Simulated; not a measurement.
# HfO₂: one atom moved over a plane, part 3 of 4

How does the energy of HfO₂ (P4_2/mnm, No. 136; 6 atoms in the cell) change over two coordinates at once? A grid of runs gives the map.

DFT PBEsol, scalar-relativistic, plane waves, PAW.

## (5) Plan of the scan

Atoms count from 1 in the order of the input.

One atom moved over a plane, all else fixed.

The axes are (1) shift of Hf1 along [1 1 0]: 11 values from −0.690 Å; (2) shift of Hf1 along [0 0 1]: 11 values from −0.690 Å.

Nothing else is relaxed (all other atoms fixed). Energies count from the relaxed crystal. Points are written as (first, second).

Of the runs on the grid, 8 are shown in the steps below; the others differ only in the two coordinates.

## (6) Grid point (−0.138 Å, −0.414 Å)

input.yaml

```yaml
crystal:
  lattice:
    - [4.8309714453, 0.0, 0.0]
    - [0.0, 4.8309714453, 0.0]
    - [0.0, 0.0, 3.2100772211]
  atoms:
    - { symbol: Hf, position: [-0.0201989883, -0.0201989883, -0.1289688601] }
    - { symbol: Hf, position: [0.5, 0.5, 0.5] }
    - { symbol: O, position: [0.1949717253, 0.8050282747, 0.5] }
    - { symbol: O, position: [0.3050282747, 0.3050282747, 0.0] }
    - { symbol: O, position: [0.6949717253, 0.6949717253, 0.0] }
    - { symbol: O, position: [0.8050282747, 0.1949717253, 0.5] }
basis:
  ecutwfc: 420
kpoints:
  mp_grid: { grid: [6, 6, 8] }
hamiltonian:
  xc: pbesol
  pseudopotentials: { kind: paw, paw: { folder: soft_1 } }
scf:
  occupations: { method: gaussian, width: 0.05 }
output:
  forces: true
  stress: true
  eigenvalues: true
  write_density: true
  write_potential: true
  elf: true
  volumetric_format: npy
```

Launch:

```
> dft run input.yaml --threads 2 --pin off --max-ram 4096MiB --backend cpu --events-out ev --progress --plain --runs-dir out
```

The log of the run:

```text
Warning: <dir> the record states the generating functional pbe (its physics header spells it `PBE`), which answers neither for hamiltonian.xc's functional nor for the pbesol family's — results may be inconsistent (PPs are generated against a specific XC)
Warning: <dir> the record states the generating functional pbe (its physics header spells it `PBE`), which answers neither for hamiltonian.xc's functional nor for the pbesol family's — results may be inconsistent (PPs are generated against a specific XC)
Warning: RAYON_NUM_THREADS=2 ignored (pool sized by the plan → 2); use --threads N
Engine: dft, x86_64-unknown-linux-gnu
Pseudopotentials: kind: paw
Pseudopotential: Hf, paw, valence charge 26, recommended cutoff 420 eV (normal), <dir>
Pseudopotential: O, paw, valence charge 6, recommended cutoff 420 eV (normal), <dir>
Functional definition: PBEsol
  exchange = pbesol_x
  correlation = pbesol_c
Crystal: 6 atoms, lattice volume = 74.918 Å³
Basis set: ecut = 420 eV, 1455 PW (Γ), exchange–correlation on 72×72×48 points (8 copies of the dense FFT grid, shifted against one another)
Bands: 46, of which v1, the nominal top of the filled ones, is band 38 counted from 1 (37 counted from 0)
Symmetry: 2 space group operations
Space group: Cm (ITA 8), of the structure as read, at distance tolerance 4.2e-5 Å
k-points: 89 of 288 (time reversal used)
Non-local potential: Hf, projectors of the file, l = 0: 3, l = 1: 2, l = 2: 2, l = 3: 3
Non-local potential: O, projectors of the file, l = 0: 2, l = 1: 2, l = 2: 1
PAW form: soft (Blöchl's): semilocal exchange-correlation on the pseudo side does not see the compensation charge
PAW frozen core: Hf, regenerated for the run's functional, and the local potential with it (the file was generated under x = pbe(κ = 0.804, μ = 0.2195149727645171), c = pbe(β = 0.06672455060314922))
PAW frozen core: O, regenerated for the run's functional, and the local potential with it (the file was generated under x = pbe(κ = 0.804, μ = 0.2195149727645171), c = pbe(β = 0.06672455060314922))
PAW one-centre angular grid: Hf, 590 points (default); XC on 64 Gauss nodes
PAW one-centre angular grid: O, 110 points (default); XC on 64 Gauss nodes
Initial density: superposition of atomic densities (chi_scale 0.1, normalization cell, long waves kept (reshape's long-wave potential 0.01 eV rms))
Initial wavefunctions: pseudopotential atomic-orbital guess
Functional: x = pbesol(κ = 0.804, μ = 0.12345679012345678), c = pbesol(β = 0.046)
SCF iter   1: F=—  HF=-33452.586935 eV  |F-HF|=—  |Δ(HF+E_count)|=         —  Δρ=9.53e-2  dr2=6.26e0  ethr=3.10e-3  ⟨swp⟩=5.7  Hψ=14000  notcnv=0  defer=2
preconditioner: auto → Resta (q_TF=auto, 2.735 Å⁻¹)  ε∞=4.6  [insulator: Δε(μ)=3.180 eV  Ē_g=19.227 eV  σ=0.050 eV  W_gap=1.00  n_scr=30 (ndim 8)  ℏωp=36.4 eV  f_vac=0.008  D(μ)=0.00/eV (n_scr^D=0)  ε∞_Penn≈4.6]
SCF iter   2: F=—  HF=-33451.053217 eV  |F-HF|=—  |Δ(HF+E_count)|=    1.53e0  Δρ=4.35e-2  dr2=1.42e0  ethr=3.10e-3  ⟨swp⟩=3.0  Hψ=9312  notcnv=0  defer=155
SCF iter   3: F=—  HF=-33450.615290 eV  |F-HF|=—  |Δ(HF+E_count)|=   4.38e-1  Δρ=2.36e-2  dr2=4.10e-1  ethr=1.87e-3  ⟨swp⟩=2.0  Hψ=7005  notcnv=0  defer=155
SCF iter   4: F=—  HF=-33450.496643 eV  |F-HF|=—  |Δ(HF+E_count)|=   1.19e-1  Δρ=7.80e-3  dr2=3.21e-2  ethr=5.39e-4  ⟨swp⟩=3.0  Hψ=8398  notcnv=0  defer=154
SCF iter   5: F=—  HF=-33450.516769 eV  |F-HF|=—  |Δ(HF+E_count)|=   2.01e-2  Δρ=3.76e-3  dr2=1.04e-2  ethr=4.23e-5  ⟨swp⟩=2.1  Hψ=7580  notcnv=0  defer=151
SCF iter   6: F=—  HF=-33450.512244 eV  |F-HF|=—  |Δ(HF+E_count)|=   4.53e-3  Δρ=7.25e-4  dr2=3.72e-4  ethr=1.36e-5  ⟨swp⟩=2.0  Hψ=7330  notcnv=0  defer=151
SCF iter   7: F=—  HF=-33450.512892 eV  |F-HF|=—  |Δ(HF+E_count)|=   6.47e-4  Δρ=5.08e-4  dr2=1.89e-4  ethr=4.89e-7  ⟨swp⟩=2.0  Hψ=7333  notcnv=0  defer=151
SCF iter   8: F=—  HF=-33450.513013 eV  |F-HF|=—  |Δ(HF+E_count)|=   1.21e-4  Δρ=4.53e-4  dr2=1.25e-4  ethr=2.48e-7  ⟨swp⟩=2.0  Hψ=7326  notcnv=0  defer=151
SCF iter   9: F=—  HF=-33450.512997 eV  |F-HF|=—  |Δ(HF+E_count)|=   1.55e-5  Δρ=6.06e-5  dr2=2.46e-6  ethr=1.65e-7  ⟨swp⟩=2.0  Hψ=6408  notcnv=0  defer=151
SCF iter  10: F=—  HF=-33450.513002 eV  |F-HF|=—  |Δ(HF+E_count)|=   4.86e-6  Δρ=2.33e-5  dr2=3.61e-7  ethr=3.23e-9  ⟨swp⟩=2.1  Hψ=7317  notcnv=0  defer=151
SCF iter  11: F=—  HF=-33450.513002 eV  |F-HF|=—  |Δ(HF+E_count)|=   2.35e-7  Δρ=1.21e-5  dr2=7.87e-8  ethr=1.32e-10  ⟨swp⟩=18.2  Hψ=42841  notcnv=0
SCF iter  12: F=-33450.513002 eV  HF=-33450.513002 eV  |F-HF|=7.71e-10  |Δ(HF+E_count)|=   1.89e-8  Δρ=5.01e-6  dr2=1.36e-8  ethr=1.03e-10  ⟨swp⟩=10.3  Hψ=32438  notcnv=0
SCF 1 converged in 12 iterations: F = -33450.513002 eV  dr2 = 1.36e-8
SCF converged after 12 iterations
Free energy (F): -33450.513002 eV
Harris-Foulkes:  -33450.513002 eV  (|F-HF|=7.71e-10)
Internal energy: -33450.513002 eV  (E = F + TS)
E sigma→0 (E₀):  -33450.513002 eV
Fermi energy:    13.179068 eV
--- Per-component energies (eV) ---
  E_band       = -200.582696
  E_kinetic    = 1493.232556
  E_local      = -15668.584671  (includes V_loc(G=0)·N_el)
  E_nonlocal   = 355.109593
  E_hartree    = 7404.256117
  E_xc         = -812.753446
  E_vxc        = -873.081683  (∫ρ·V_xc dr)
  E_paw        = -15790.870590  (= ΣΔE_a)
  E_vpaw       = -315.774662  (= ΣTr[D̂ρ^β])
  E_aug_tail   = 0.003206  (compensation charges beyond the density's cutoff)
  E_ewald      = -10433.549031
  E_core_change = 2.643264  (= ΣΔE_core)
  E_smearing   = -0.000000  (= −TS)
  E_closure    = -0.000000  (closes the sum)
  Σ components = -33450.513002   (vs F -33450.513002, Δ=0.00e0)
--- Forces (eV/Å), atoms counted from 1 ---
  atom   1  Hf     1.35704493     1.35704493     7.30741071
  atom   2  Hf    -1.06232275    -1.06232275    -0.20276042
  atom   3  O      2.44701479    -2.21596519    -3.42767340
  atom   4  O     -0.07880617    -0.07880617    -0.19678687
  atom   5  O     -0.44695846    -0.44695846    -0.05260834
  atom   6  O     -2.21596519     2.44701479    -3.42767340
  max |Σ_I F_I| component: 9.17e-5 eV/Å
--- Stress (GPa, compression-positive) ---
       11.573377      -9.656652      -1.923401
       -9.656652      11.573377      -1.923401
       -1.923401      -1.923401      15.679972
  P = ⅓ Tr σ = 12.9422 GPa (129.422 kbar)
--- Band table (eV; the first three rows and the last of 89) ---
  k-point 0: bands = ["-49.1268", "-48.4133", "-18.0631", "-18.0312", "-17.6516", "-17.6398", "-17.4238", "-17.2385", "-6.3461", "-5.4353", "-4.4414", "-4.2977", "1.0379", "1.0405", "1.0441", "1.0619", "1.0798", "1.0991", "1.1187", "1.7946", "1.8036", "1.8219", "1.8472", "1.8480", "1.8696", "1.8912", "5.7438", "6.4037", "6.6704", "7.7096", "7.9835", "9.1738", "9.3275", "9.3353", "10.2722", "10.3707", "10.4313", "11.1357", "15.2225", "16.5818", "16.6608", "16.8898", "17.1366", "17.8728", "19.4383", "19.4432"]
  k-point 1: bands = ["-49.1237", "-48.4102", "-18.0470", "-18.0059", "-17.7389", "-17.6410", "-17.5077", "-17.2416", "-6.1769", "-5.3380", "-4.5310", "-4.3831", "1.0416", "1.0437", "1.0448", "1.0659", "1.0765", "1.0900", "1.1091", "1.7981", "1.8063", "1.8264", "1.8403", "1.8446", "1.8680", "1.8859", "6.0012", "6.5844", "6.8065", "7.6947", "7.8995", "8.8460", "9.4054", "9.5274", "9.8003", "10.2456", "10.3389", "11.0377", "15.6421", "16.5298", "16.6534", "16.8593", "17.5292", "17.8563", "19.2503", "19.7386"]
  k-point 2: bands = ["-49.1162", "-48.4026", "-18.0086", "-17.9737", "-17.9374", "-17.7138", "-17.6144", "-17.2392", "-5.7767", "-5.1625", "-4.7448", "-4.5286", "1.0444", "1.0461", "1.0566", "1.0681", "1.0758", "1.0767", "1.0883", "1.8031", "1.8113", "1.8284", "1.8395", "1.8401", "1.8657", "1.8729", "6.6495", "6.9712", "7.1754", "7.6713", "7.8931", "8.2008", "8.9187", "9.4951", "9.5137", "10.0626", "10.2809", "10.7258", "16.3233", "16.3236", "16.9113", "17.1141", "17.7219", "18.7304", "18.7739", "20.4138"]
  k-point 88: bands = ["-49.1055", "-48.3919", "-18.2735", "-17.9937", "-17.9671", "-17.8504", "-17.5703", "-17.2356", "-5.4172", "-5.0963", "-4.9118", "-4.4440", "1.0439", "1.0443", "1.0457", "1.0595", "1.0675", "1.0927", "1.1121", "1.7933", "1.8178", "1.8331", "1.8457", "1.8524", "1.8602", "1.8702", "6.8482", "7.1097", "7.2182", "7.2524", "7.9188", "8.6499", "8.6751", "9.3796", "9.3906", "10.1756", "10.6331", "11.0036", "15.8370", "17.0695", "17.2826", "17.7569", "17.7763", "18.6796", "20.4328", "20.8086"]
```

Wall time 23 s (2 threads of Intel Xeon Platinum 8488C (Sapphire Rapids), shared host); peak memory 0.54 GiB.

The maps below are laid out on this run's own conventional cell (a, b, c = 6.832, 6.832, 3.210 Å).

Density in a lattice plane of the grid's cell (edges 6.83 and 6.83 Å, at 0.500 of the third edge), which holds Hf and O.

Values in e/Å³, 12 rows by 12 columns:
```
 1.07  0.44  0.09  0.05  0.13  1.46  7.77  1.46  0.13  0.06  0.11  0.49
 7.61  1.85  0.15  0.03  0.07  0.32  0.70  0.32  0.07  0.04  0.16  1.89
 4.86  1.26  0.12  0.03  0.13  1.26  4.86  1.26  0.12  0.03  0.13  1.26
 0.70  0.32  0.07  0.04  0.16  1.89  7.61  1.85  0.15  0.03  0.07  0.32
 7.77  1.46  0.13  0.06  0.11  0.49  1.07  0.44  0.09  0.05  0.13  1.46
52.19  7.74  0.25  0.08  0.08  0.20  0.31  0.15  0.06  0.07  0.24  7.71
 7.77  1.46  0.13  0.06  0.11  0.49  1.07  0.44  0.09  0.05  0.13  1.46
 0.70  0.32  0.07  0.04  0.16  1.89  7.61  1.85  0.15  0.03  0.07  0.32
 4.86  1.26  0.12  0.03  0.13  1.26  4.86  1.26  0.12  0.03  0.13  1.26
 7.61  1.85  0.15  0.03  0.07  0.32  0.70  0.32  0.07  0.04  0.16  1.89
 1.07  0.44  0.09  0.05  0.13  1.46  7.77  1.46  0.13  0.06  0.11  0.49
 0.31  0.15  0.06  0.07  0.24  7.71 52.19  7.74  0.25  0.08  0.08  0.20
```
Columns run along the first of these edges and rows up along the second, over one cell in 12 and 12 even steps from the bottom left corner. Atoms in the plane (fractional): Hf at (0.00, 0.50), Hf at (0.50, 1.00), O at (0.00, 0.81), O at (0.50, 0.31), O at (0.00, 0.19), O at (0.50, 0.69).

ELF in the same plane.

Ten even steps from '0' (0.02) to '9' (0.86):
```
332100000489998400000123
888510000147774100002578
689830000012221000004898
369840001468886410015896
899740004799899740004799
886410015896369840001468
221000004898689830000012
774100002578888510000147
998400000123332100000489
999500000000000000000599
998400000123332100000489
774100002578888510000147
221000004898689830000012
886410015896369840001468
899740004799899740004799
369840001468886410015896
689830000012221000004898
888510000147774100002578
332100000489998400000123
000000000599999500000000
```
Columns run along the first of these edges and rows up along the second, over one cell in 24 and 20 even steps from the bottom left corner. Atoms in the plane (fractional): Hf at (0.00, 0.50), Hf at (0.50, 1.00), O at (0.00, 0.81), O at (0.50, 0.31), O at (0.00, 0.19), O at (0.50, 0.69).

Both are smooth fields of the valence electrons: close to the nuclei they are not physical.

Maxima of ELF outside the ion cores: 0.84 in the shell around O, 0.6 Å from O; 0.82 beside O, off the lines to its neighbours, 0.6 Å from O.

Energy on the map's scale: 1.3 eV.

## (7) Point (−0.138 Å, −0.138 Å)

input.yaml: that of step 6 with these lines changed.

```diff
@@ -6,3 +6,3 @@
   atoms:
-    - { symbol: Hf, position: [-0.0201989883, -0.0201989883, -0.1289688601] }
+    - { symbol: Hf, position: [-0.0201989883, -0.0201989883, -0.04298962] }
     - { symbol: Hf, position: [0.5, 0.5, 0.5] }
@@ -25,5 +25 @@
   eigenvalues: true
-  write_density: true
-  write_potential: true
-  elf: true
-  volumetric_format: npy
```

Launch:

```
> dft run input.yaml --threads 2 --pin off --max-ram 4096MiB --backend cpu --events-out ev --progress --plain --runs-dir out
```

The log of the run, shortened:

```text
[...]
SCF converged after 12 iterations
Free energy (F): -33451.532237 eV
[...]
E sigma→0 (E₀):  -33451.532237 eV
Fermi energy:    13.282583 eV
[...]
--- Forces (eV/Å), atoms counted from 1 ---
  atom   1  Hf     1.86271112     1.86271112     1.19613915
  atom   2  Hf    -1.17105381    -1.17105381    -0.06281388
  atom   3  O      0.10444692    -0.26013559    -0.57142196
  atom   4  O      0.07535620     0.07535620    -0.02168730
  atom   5  O     -0.61134054    -0.61134054     0.03121579
  atom   6  O     -0.26013559     0.10444692    -0.57142196
[...]
--- Stress (GPa, compression-positive) ---
        2.694154       1.399383      -0.406739
        1.399383       2.694154      -0.406739
       -0.406739      -0.406739       1.647603
  P = ⅓ Tr σ = 2.3453 GPa (23.453 kbar)
--- Band table (eV; the first three rows and the last of 89) ---
[...]
```

Wall time 15 s (2 threads of Intel Xeon Platinum 8488C (Sapphire Rapids), shared host); peak memory 0.54 GiB.

On the map this point reads 0.25 eV.

## (8) Grid point (−0.138 Å, 0.000 Å)

input.yaml: that of step 7 with these lines changed.

```diff
@@ -6,3 +6,3 @@
   atoms:
-    - { symbol: Hf, position: [-0.0201989883, -0.0201989883, -0.04298962] }
+    - { symbol: Hf, position: [-0.0201989883, -0.0201989883, 0.0] }
     - { symbol: Hf, position: [0.5, 0.5, 0.5] }
@@ -25 +25,5 @@
   eigenvalues: true
+  write_density: true
+  write_potential: true
+  elf: true
+  volumetric_format: npy
```

Launch:

```
> dft run input.yaml --threads 2 --pin off --max-ram 4096MiB --backend cpu --events-out ev --progress --plain --runs-dir out
```

The log of the run:

```text
[... 38 lines left out ...]
SCF 1 converged in 11 iterations: F = -33451.608463 eV  dr2 = 6.50e-8
SCF converged after 11 iterations
Free energy (F): -33451.608463 eV
Harris-Foulkes:  -33451.608463 eV  (|F-HF|=5.39e-8)
Internal energy: -33451.608463 eV  (E = F + TS)
E sigma→0 (E₀):  -33451.608463 eV
Fermi energy:    13.278458 eV
--- Per-component energies (eV) ---
  E_band       = -206.848665
  E_kinetic    = 1483.179317
  E_local      = -15519.246882  (includes V_loc(G=0)·N_el)
  E_nonlocal   = 354.007152
  E_hartree    = 7327.686629
  E_xc         = -810.433152
  E_vxc        = -870.125620  (∫ρ·V_xc dr)
  E_paw        = -15788.020238  (= ΣΔE_a)
  E_vpaw       = -310.030994  (= ΣTr[D̂ρ^β])
  E_aug_tail   = 0.003163  (compensation charges beyond the density's cutoff)
  E_ewald      = -10501.427716
  E_core_change = 2.643264  (= ΣΔE_core)
  E_smearing   = -0.000000  (= −TS)
  E_closure    = -0.000000  (closes the sum)
  Σ components = -33451.608463   (vs F -33451.608463, Δ=0.00e0)
--- Forces (eV/Å), atoms counted from 1 ---
  atom   1  Hf     1.90315683     1.90315683    -0.00000000
  atom   2  Hf    -1.18904191    -1.18904191     0.00000000
  atom   3  O     -0.12155662    -0.06372290     0.00000000
  atom   4  O      0.10164108     0.10164108    -0.00000000
  atom   5  O     -0.63049034    -0.63049034     0.00000000
  atom   6  O     -0.06372290    -0.12155662     0.00000000
  max |Σ_I F_I| component: 1.39e-5 eV/Å
--- Stress (GPa, compression-positive) ---
        1.825856       2.645794       0.000000
        2.645794       1.825856      -0.000000
        0.000000      -0.000000      -0.272859
  P = ⅓ Tr σ = 1.1263 GPa (11.263 kbar)
--- Band table (eV; the first three rows and the last of 65) ---
  k-point 0: bands = ["-49.0308", "-48.9908", "-18.0449", "-17.9717", "-17.7302", "-17.6929", "-17.5822", "-17.5055", "-6.3583", "-5.5514", "-4.3555", "-4.2592", "1.1131", "1.1190", "1.1197", "1.1435", "1.1509", "1.1727", "1.1748", "1.1881", "1.1891", "1.2067", "1.2202", "1.2387", "1.3124", "1.3160", "5.7286", "6.2333", "6.8585", "7.5765", "7.8193", "9.4588", "9.5065", "9.7587", "10.6312", "10.7534", "10.8961", "11.4265", "15.1304", "15.3570", "16.5310", "16.8427", "16.9728", "17.4268", "19.1689", "19.6501"]
  k-point 1: bands = ["-49.0275", "-48.9878", "-18.0196", "-17.9465", "-17.7335", "-17.6898", "-17.6717", "-17.6070", "-6.1838", "-5.4351", "-4.4591", "-4.3390", "1.1174", "1.1243", "1.1244", "1.1468", "1.1503", "1.1698", "1.1712", "1.1890", "1.1917", "1.2055", "1.2165", "1.2315", "1.2985", "1.3026", "5.9844", "6.4277", "6.9904", "7.5528", "7.8179", "9.2779", "9.6294", "9.7077", "10.0662", "10.5827", "10.7577", "11.3137", "15.4474", "15.8153", "16.3948", "16.8131", "16.9378", "17.8048", "18.9515", "19.9344"]
  k-point 2: bands = ["-49.0198", "-48.9806", "-17.9699", "-17.8894", "-17.8822", "-17.8400", "-17.7206", "-17.6852", "-5.7833", "-5.1964", "-4.7054", "-4.4772", "1.1287", "1.1358", "1.1385", "1.1489", "1.1563", "1.1629", "1.1631", "1.1908", "1.1967", "1.1994", "1.2080", "1.2285", "1.2687", "1.2706", "6.6452", "6.8962", "7.3357", "7.5167", "7.9696", "8.4236", "9.0958", "9.8173", "9.9961", "10.2225", "10.3194", "10.9434", "16.0579", "16.2267", "16.6434", "16.9212", "17.0936", "18.3857", "18.8246", "20.5955"]
  k-point 64: bands = ["-49.0088", "-48.9703", "-18.2090", "-18.1530", "-17.8196", "-17.7717", "-17.7504", "-17.7040", "-5.4806", "-5.1036", "-4.7281", "-4.4485", "1.1362", "1.1475", "1.1481", "1.1535", "1.1550", "1.1807", "1.1880", "1.1897", "1.1944", "1.2030", "1.2039", "1.2082", "1.2402", "1.2463", "6.8341", "7.1778", "7.2200", "7.4169", "8.0510", "8.2954", "9.2870", "9.4955", "9.8543", "10.2736", "10.8433", "11.0432", "16.3470", "16.5595", "17.1005", "17.1045", "17.7106", "17.7322", "20.3536", "20.4572"]
```

It took 13 s on 2 threads of Intel Xeon Platinum 8488C (Sapphire Rapids), shared host; peak memory 0.51 GiB.

The maps below are laid out on this run's own conventional cell (a, b, c = 3.210, 6.832, 6.832 Å).

Density in a lattice plane of the grid's cell (edges 6.83 and 6.83 Å, at 0.000 of the third edge), which holds Hf and O.

Ten even steps from '0' (0.03 e/Å³) to '9' (52.38 e/Å³):
```
841000000000000000000014
110000000000000000000001
000000000000100000000000
000000000001110000000000
000000000000000000000000
110000000000000000000001
100000000000000000000000
000000000000000000000000
000000000001210000000000
000000000015951000000000
000000000014841000000000
000000000001110000000000
100000000000000000000000
110000000000000000000001
000000000000000000000000
000000000001110000000000
000000000000100000000000
000000000000000000000000
210000000000000000000001
951000000000000000000015
```
Columns run along the first of these edges and rows up along the second, over one cell in 24 and 20 even steps from the bottom left corner. Atoms in the plane (fractional): Hf at (1.00, 0.98), Hf at (0.50, 0.48), O at (1.00, 0.31), O at (0.50, 0.81), O at (1.00, 0.69), O at (0.50, 0.19).

ELF in the same plane.

Ten even steps from ' ' (0.01) to '@' (0.85):
```
@@@@@@==          ::==++++++==::          ==@@@@
@@%%**::        ::++%%@@@@@@%%++::        ::**%%
----::          ==%%@@%%**%%@@%%==          ::--
##****==..    ..++%%@@**--**@@%%++..    ..==****
%%@@@@%%==      ==%%@@@@%%@@@@%%==      ==%%@@@@
--**@@%%++      ..++##%%@@%%##++..      ++%%@@**
**%%@@##--        ....::::::....        --##@@%%
@@@@%%++..          ::++**++::          ..++%%@@
++==--..          --##@@@@@@##--          ..--==
....              ++@@@@@@@@@@++              ..
++++==::          ==@@@@@@@@@@==          ::==++
@@@@%%++::        ::**%%@@%%**::        ::++%%@@
**%%@@%%==          ::------::          ==%%@@%%
--**@@%%++..    ..==****##****==..    ..++%%@@**
%%@@@@%%==      ==%%@@@@%%@@@@%%==      ==%%@@@@
@@%%##++..      ++%%@@**--**@@%%++      ..++##%%
::::....        --##@@%%**%%@@##--        ....::
**++::          ..++%%@@@@@@%%++..          ::++
@@@@##--          ..--==++==--..          --##@@
@@@@@@++              ......              ++@@@@
```
Columns run along the first of these edges and rows up along the second, over one cell in 24 and 20 even steps from the bottom left corner. Atoms in the plane (fractional): Hf at (1.00, 0.98), Hf at (0.50, 0.48), O at (1.00, 0.31), O at (0.50, 0.81), O at (1.00, 0.69), O at (0.50, 0.19).

Both are smooth fields of the valence electrons: close to the nuclei they are not physical.

Maxima of ELF outside the ion cores: 0.83 in the shell around O, 0.6 Å from O; 0.82 beside O, off the lines to its neighbours, 0.7 Å from O.

On the map this point reads 0.18 eV.

(Continued in part 4 of 4.)
